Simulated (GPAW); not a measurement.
The system is ZrB.

```
Zr B
1.0
     0.00000    2.32500    2.32500
     2.32500    0.00000    2.32500
     2.32500    2.32500    0.00000
Zr B
1 1
Direct
  0.00000 0.00000 0.00000
  0.50000 0.50000 0.50000
```

Base run:

* Program: GPAW 26.7.0
* Functional: LDA
* Potentials or basis: the program's PAW data sets (release 1.2.1) made for this functional
* Cutoff: 800 eV
* Basis: pw
* k mesh: 10 × 10 × 10
* Occupations: fermi-dirac, width 0.05 eV
* Spin: no spin polarisation

Its results: pressure 24.1 GPa.

Task: The run is repeated on the same cell with these changes: functional from LDA to PBEsol; potentials or basis from the program's PAW data sets (release 1.2.1) made for this functional to PAW data sets generated in the run's folder for this functional. What comes out?

Result: Pressure 28.6 GPa.

Caveats: the pressure on the cell as given is tens of GPa (some runs).

Wall-clock times with 2 atoms in the input: LDA band structure, 45 s; PBEsol band structure, 48 s. They ran on one thread of Arm Neoverse V2. This isn't a like-for-like benchmark. The hosts were shared with other jobs.
